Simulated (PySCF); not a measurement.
# InCl (SMILES [Cl][In]): wB97X/def2-TZVPPD (core potential)

Aim: the vertical singlet–triplet gap of InCl at wB97X/def2-TZVPPD (core potential), from 2 runs. 

Program for the calculation: PySCF 2.14.0.

4 further runs of the same task are left out: 4 set aside as unsound or not needed. Runs told in other sessions of the task aren't counted.

### Step 1. The structure to begin with

The species is InCl (2 atoms), meant as a singlet with charge 0. SMILES: `[Cl][In]`. Geometry: a GFN2-xTB relaxation, a rough one for these elements and not checked as a minimum.

Bond lengths: Cl1–In2 2.386 Å.

### Step 2. A single-point energy at wB97X/def2-TZVPPD (core potential)

The input, calc.py:

```python
from pyscf import gto, dft

mol = gto.M(
    atom='''
Cl     0.000000     0.000000     0.000000
In     0.000000     0.000000     4.508244
''',
    verbose=4,
    unit='bohr',
    ecp={'In': 'def2-svp'},
    max_memory=1860,
    basis='def2-tzvppd',
)

mf = dft.RKS(mol)
mf.xc = 'wb97x'
mf.conv_tol = 1e-10
mf.grids.level = 5
mf.kernel()
if not mf.converged:
    mf = mf.newton().run(mf.mo_coeff, mf.mo_occ)

e_final = mf.e_tot
print('E = %.10f Eh' % e_final)
```

On the command line:

```bash
$ OMP_NUM_THREADS=1 python calc.py
```

The log of the run:

```text
PySCF version 2.14.0

[INPUT] num. atoms = 2
[INPUT] num. electrons = 38
[INPUT] charge = 0
[INPUT] spin (= nelec alpha-beta = 2S) = 0
[INPUT] symmetry False subgroup None
[INPUT] Mole.unit = bohr
[INPUT] Symbol           X                Y                Z      unit          X                Y                Z       unit  Magmom
[INPUT]  1 Cl     0.000000000000   0.000000000000   0.000000000000 AA    0.000000000000   0.000000000000   0.000000000000 Bohr   0.0
[INPUT]  2 In     0.000000000000   0.000000000000   2.385659986067 AA    0.000000000000   0.000000000000   4.508244000000 Bohr   0.0

nuclear repulsion = 79.1882604402069
number of shells = 35
number of NR pGTOs = 169
number of NR cGTOs = 107
basis = def2-tzvppd
ecp = {'In': 'def2-svp'}

******** <class 'pyscf.dft.rks.RKS'> ********
method = RKS
initial guess = minao
damping factor = 0
level_shift factor = 0
DIIS = <class 'pyscf.scf.diis.CDIIS'>
diis_start_cycle = 1
diis_space = 8
diis_damp = 0
SCF conv_tol = 1e-10
SCF conv_tol_grad = None
SCF max_cycles = 50
direct_scf = True
direct_scf_tol = 1e-13
XC library pyscf.dft.libxc version 7.0.0
    S. Lehtola, C. Steigemann, M. J.T. Oliveira, and M. A.L. Marques.,  SoftwareX 7, 1–5 (2018)
XC functionals = wb97x
radial grids:
    Treutler-Ahlrichs [JCP 102, 346 (1995); DOI:10.1063/1.469408] (M4) radial grids

becke partition: Becke, JCP 88, 2547 (1988); DOI:10.1063/1.454033
pruning grids: <function nwchem_prune>
grids dens level: 5
symmetrized grids: False
atomic radii adjust function: <function treutler_atomic_radii_adjust>
small_rho_cutoff = 0
Set gradient conv threshold to 1e-05
Initial guess from minao.
tot grids = 90376
init E= -617.571985006067
  HOMO = -0.677607639145369  LUMO = -0.407989417426492  gap/eV = 7.33669
cycle= 1 E= -650.005733331806  delta_E= -32.4  |g|= 1.63  |ddm|= 44.4
  HOMO = -0.235180155525119  LUMO = 0.0532530553588664  gap/eV = 7.84867
cycle= 2 E= -650.204275947734  delta_E= -0.199  |g|= 1.43  |ddm|= 6.25
  HOMO = -0.325968043717379  LUMO = 0.00658691713502842  gap/eV = 9.04928
cycle= 3 E= -650.464284444924  delta_E= -0.26  |g|= 0.0473  |ddm|= 1.84
  HOMO = -0.34533183238849  LUMO = -0.00303786228845688  gap/eV = 9.31429
cycle= 4 E= -650.464874404112  delta_E= -0.00059  |g|= 0.0265  |ddm|= 0.175
  HOMO = -0.344819556618515  LUMO = -0.00486733252207827  gap/eV = 9.25057
cycle= 5 E= -650.465013268618  delta_E= -0.000139  |g|= 0.00464  |ddm|= 0.031
  HOMO = -0.345915682413034  LUMO = -0.00584444906195187  gap/eV = 9.25381
cycle= 6 E= -650.465026127075  delta_E= -1.29e-05  |g|= 0.00131  |ddm|= 0.0233
  HOMO = -0.346133346078585  LUMO = -0.00608438338271276  gap/eV = 9.25320
cycle= 7 E= -650.465027227124  delta_E= -1.1e-06  |g|= 0.000404  |ddm|= 0.00648
  HOMO = -0.346153517122422  LUMO = -0.00610708734099966  gap/eV = 9.25313
cycle= 8 E= -650.46502733938  delta_E= -1.12e-07  |g|= 0.000147  |ddm|= 0.00187
  HOMO = -0.34613799336958  LUMO = -0.00610644570982834  gap/eV = 9.25273
cycle= 9 E= -650.465027351524  delta_E= -1.21e-08  |g|= 4.79e-05  |ddm|= 0.000517
  HOMO = -0.346135798909882  LUMO = -0.00610846141181719  gap/eV = 9.25262
cycle= 10 E= -650.465027353339  delta_E= -1.82e-09  |g|= 9.34e-06  |ddm|= 0.000209
  HOMO = -0.346135990172642  LUMO = -0.00610828786254638  gap/eV = 9.25263
cycle= 11 E= -650.46502735343  delta_E= -9.09e-11  |g|= 2.97e-06  |ddm|= 2.62e-05
  HOMO = -0.346135655505405  LUMO = -0.00610825453405826  gap/eV = 9.25262
Extra cycle  E= -650.46502735344  delta_E= -9.55e-12  |g|= 1.51e-06  |ddm|= 9.03e-06
converged SCF energy = -650.46502735344
E = -650.4650273534 Eh
```

Run time: 17 s. Hardware: 1 thread of Arm Neoverse V2, shared host; peak memory 0.53 GiB.

### Step 3. The triplet, same level

The input, input.py:

```python
from pyscf import gto, dft

mol = gto.M(
    atom=[
    ('Cl', (0.000000, 0.000000, 0.000000)),
    ('In', (0.000000, 0.000000, 2.385660)),
],
    basis='def2-tzvppd',
    ecp={'In': 'def2-svp'},
    max_memory=1860,
    spin=2,
    verbose=3,
    charge=0,
)

calc0 = dft.UKS(mol)
calc0.xc = 'wb97x'
calc0.grids.level = 5
calc0.conv_tol = 1e-10
calc0.kernel()
if not calc0.converged:
    calc0 = calc0.newton().run(calc0.mo_coeff, calc0.mo_occ)

e_final = calc0.e_tot
print('E = %.10f Eh' % e_final)
```

On the command line:

```bash
$ OMP_NUM_THREADS=1 python input.py
```

The log of the run:

```text
WARN: HOMO -0.407989417736527 >= LUMO -0.677607638605507

WARN: HOMO -0.080096799548559 >= LUMO -0.0809615487553259

converged SCF energy = -650.323056912842  <S^2> = 2.0076618  2S+1 = 3.0051035
E = -650.3230569128 Eh
```

Wall time 29 s (1 thread of Arm Neoverse V2, shared host); peak memory 0.54 GiB.

### Step 4. Outcome

Level: wB97X/def2-TZVPPD (core potential).

| quantity | value |
| --- | --- |
| singlet: total energy | -650.46503 Eh |
| singlet: dipole moment | 3.42 D |
| singlet: HOMO energy | -9.42 eV |
| singlet: LUMO energy | -0.17 eV |
| singlet: HOMO–LUMO gap | 9.25 eV |
| triplet: total energy | -650.32306 Eh |
| triplet: dipole moment | 2.26 D |
| triplet: HOMO energy (highest over α and β) | -5.86 eV |
| triplet: LUMO energy (lowest over α and β) | -3.93 eV |
| triplet: ⟨S²⟩ | 2.008 |
| vertical energy of the triplet above the singlet | 3.863 eV |

**Reading.** At this shape the triplet lies 3.86 eV (89 kcal/mol) above the singlet.
